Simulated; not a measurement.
**CH₅B₂N: inputs that go wrong**

3 inputs were typed for CH₅B₂N. Each is run as it stands; the log then has to tell whether the result can be used.

Method: the settings change from run to run; program: unnamed code, Gaussian basis.

1 further run of the same task is left out (it didn't finish).

**1. The relaxed structure**

The structure was relaxed beforehand with PBE0-D4 in a triple-zeta def2 set.

9 atoms, charge 0, spin multiplicity 1.

Atoms are counted from 1 here; the program's logs count them from 0.

Bond lengths: B1–C2 1.464 Å, B1–B3 1.724 Å, B1–H5 1.296 Å, B1–H6 1.182 Å, C2–B3 1.673 Å, C2–N4 1.437 Å, C2–H7 1.086 Å, B3–N4 1.456 Å, B3–H5 1.442 Å, B3–H8 1.186 Å, N4–H9 1.013 Å. Angles: C2–B1–B3 62.7°, C2–B1–H5 104.6°, C2–B1–H6 138.4°, B3–B1–H5 54.9°, B3–B1–H6 139.1°, H5–B1–H6 116.4°, B1–C2–B3 66.3°, B1–C2–N4 110.6°, B1–C2–H7 125.6°, B3–C2–N4 55.2°, B3–C2–H7 129.5°, N4–C2–H7 119.6°, B1–B3–C2 51.0°, B1–B3–N4 96.8°, B1–B3–H5 47.3°, B1–B3–H8 129.6°, C2–B3–N4 54.1°, C2–B3–H5 88.8° and more.

**2. Try 1**

The input, in.yaml:

```yaml
crystal:
  periodic: [false, false, false]
  atoms:
    - {symbol: B, position_ang: [-0.430043, 1.079642, 0.257142]}
    - {symbol: C, position_ang: [0.828766, 0.351951, 0.089539]}
    - {symbol: B, position_ang: [-0.531401, -0.591413, -0.152658]}
    - {symbol: N, position_ang: [0.698719, -0.653416, -0.928779]}
    - {symbol: H, position_ang: [-1.220150, 0.578192, -0.638945]}
    - {symbol: H, position_ang: [-0.915369, 1.843356, 1.017157]}
    - {symbol: H, position_ang: [1.609948, 0.259193, 0.837784]}
    - {symbol: H, position_ang: [-1.228679, -1.439155, 0.296041]}
    - {symbol: H, position_ang: [1.276711, -1.474649, -0.794382]}
basis:
  gaussian: {orbitals: def2-SVP}
magnetization: {spin_polarized: true, initial_magnetization: 1}
hamiltonian: {xc: {name: PBE0-DH}}
accuracy: high
```

Started as:

```sh
$ dft run in.yaml --threads 2 --pin off --events-out ev --progress --plain --max-ram 4352MiB
```

The log of the run:

```text
Error: a molecule whose nuclei and cores have a total charge of 28 cannot have a net charge of 0 together with 1 unpaired electrons
```

Wall time 0.05 s (2 threads of Arm Neoverse V2, shared host).

**Diagnosis.** Refused before any calculation. The number of unpaired electrons doesn't fit the electron count. Cure: make charge and initial_magnetization agree: an even electron count takes an even number of unpaired electrons.

**3. Try 2**

The input, in.yaml:

```yaml
crystal:
  periodic: [true, true, true]
  atoms:
    - {symbol: B, position_ang: [-0.430043, 1.079642, 0.257142]}
    - {symbol: C, position_ang: [0.828766, 0.351951, 0.089539]}
    - {symbol: B, position_ang: [-0.531401, -0.591413, -0.152658]}
    - {symbol: N, position_ang: [0.698719, -0.653416, -0.928779]}
    - {symbol: H, position_ang: [-1.220150, 0.578192, -0.638945]}
    - {symbol: H, position_ang: [-0.915369, 1.843356, 1.017157]}
    - {symbol: H, position_ang: [1.609948, 0.259193, 0.837784]}
    - {symbol: H, position_ang: [-1.228679, -1.439155, 0.296041]}
    - {symbol: H, position_ang: [1.276711, -1.474649, -0.794382]}
basis:
  gaussian: {orbitals: "6-31G*"}
total_charge: 1
magnetization: {spin_polarized: true, initial_magnetization: 1}
hamiltonian: {xc: {name: BHLYP}}
accuracy: high
output: {forces: true}
```

The command is unchanged.

The log of the run:

```text
Error: YAML parse error: error: line 2 column 3: crystal: missing field `lattice` (a structure is typed as `lattice` and `atoms`, a molecule's as `atoms` in Å alone, or read from a run's directory, `checkpoint`)
 --> <input>:2:3
  |
1 | crystal:
2 |   periodic: [true, true, true]
  |   ^ crystal: missing field `lattice` (a structure is typed as `lattice` and `atoms`, a molecule's as `atoms` in Å alone, or read from a run's directory, `checkpoint`)
3 |   atoms:
4 |     - {symbol: B, position_ang: [-0.430043, 1.079642, 0.257142]}
  |
```

Wall time 0.05 s (2 threads of Arm Neoverse V2, shared host).

What is wrong: The program refused the input. The molecule is marked periodic without a cell. It also asks for charge 1 and multiplicity 2, another species or state than the molecule above. To mend it, set periodic to false, or give a lattice, and set charge and spin to those of the species named.

**4. Try 3**

The input, in.yaml:

```yaml
crystal:
  periodic: [false, false, false]
  atoms:
    - {symbol: B, position_ang: [-0.258026, 0.647785, 0.154285]}
    - {symbol: C, position_ang: [0.497259, 0.246365, 0.062677]}
    - {symbol: B, position_ang: [-0.318841, -0.354848, -0.091595]}
    - {symbol: N, position_ang: [0.419231, -0.392050, -0.557267]}
    - {symbol: H, position_ang: [-0.854105, 0.404734, -0.447262]}
    - {symbol: H, position_ang: [-0.549221, 1.106014, 0.610294]}
    - {symbol: H, position_ang: [1.126963, 0.155516, 0.586449]}
    - {symbol: H, position_ang: [-0.860075, -1.007408, 0.177625]}
    - {symbol: H, position_ang: [0.893698, -0.884790, -0.556067]}
basis:
  gaussian: {orbitals: "6-31++G**", nuclear_model: gaussian}
hamiltonian: {xc: {name: CAM-B3LYP}}
output: {forces: true}
```

Launched as before.

The log of the run, cut to the lines that bear on the results:

```text
Functional definition: CAM-B3LYP
  name "CAM-B3LYP"
  cite "Yanai, Tew & Handy, Chem. Phys. Lett. 393, 51 (2004) doi:10.1016/j.cplett.2004.06.011"
  cite "Iikura, Tsuneda, Yanai & Hirao, J. Chem. Phys. 115, 3540 (2001) doi:10.1063/1.1383587"
  cite "Becke, Phys. Rev. A 38, 3098 (1988) doi:10.1103/PhysRevA.38.3098"
  cite "Lee, Yang & Parr, Phys. Rev. B 37, 785 (1988) doi:10.1103/PhysRevB.37.785"
  cite "Vosko, Wilk & Nusair, Can. J. Phys. 58, 1200 (1980) doi:10.1139/p80-159"
[...]
  # Exact exchange under (alpha + beta erf(omega r))/r, Becke's under what is left of 1/r.
[...]
939 factors; integrals over basis functions are off by at most 3.4e-4 eV
336 factors; integrals over basis functions are off by at most 7.7e-6 eV
[...]
a density is far from that of the atoms, so the factors are made again for it
985 factors; integrals over basis functions are off by at most 3.0e-4 eV
[...]
Total energy: -3865.47359740 eV, -142.0535345924 hartree
Atom 0 at    -0.258026     0.647785     0.154285 Å, force   -74.847910    77.801764    10.765993 eV/Å
Atom 1 at     0.497259     0.246365     0.062677 Å, force   120.336384    40.343041    46.505217 eV/Å
Atom 2 at    -0.318841    -0.354848    -0.091595 Å, force  -107.763338   -49.803609    33.601128 eV/Å
Atom 3 at     0.419231    -0.392050    -0.557267 Å, force    57.892628   -52.781606  -123.838278 eV/Å
Atom 4 at    -0.854105     0.404734    -0.447262 Å, force   -15.289869     3.245784   -11.798570 eV/Å
Atom 5 at    -0.549221     1.106014     0.610294 Å, force   -18.812112    28.907653    29.071336 eV/Å
Atom 6 at     1.126963     0.155516     0.586449 Å, force    15.588757    -0.580942    13.538414 eV/Å
Atom 7 at    -0.860075    -1.007408     0.177625 Å, force    -9.204255   -11.798698     5.925554 eV/Å
Atom 8 at     0.893698    -0.884790    -0.556067 Å, force    32.099714   -35.333387    -3.770794 eV/Å
Dipole moment:     0.315975    -0.319507    -0.085160 e Å
```

Run time: 3.6 s. Hardware: 2 threads of Arm Neoverse V2, shared host.

**Diagnosis.** The run converged, but a converged run isn't a right one. The geometry is squeezed well below its size. The shortest distance is 0.68 Å (N4–H9), against 1.01 Å in the relaxed molecule. Its energy is no property of the relaxed molecule. To mend it, use the relaxed coordinates.

**5. How the tries ended**

```tsv
try	level	ended	cause	time
1	PBE0-DH/def2-SVP	refused	the number of unpaired electrons doesn't fit the electron count	0.05 s
2	BHLYP/6-31G*	refused	the molecule is marked periodic without a cell	0.05 s
3	CAM-B3LYP/6-31++G**	converged	the geometry is squeezed well below its size	3.6 s
```

In words: 2 refused, 1 converged. A refusal costs next to no computing time. The dangerous case is the input that converges on a wrong geometry, charge, spin, basis or grid: often only a look at the input shows it.
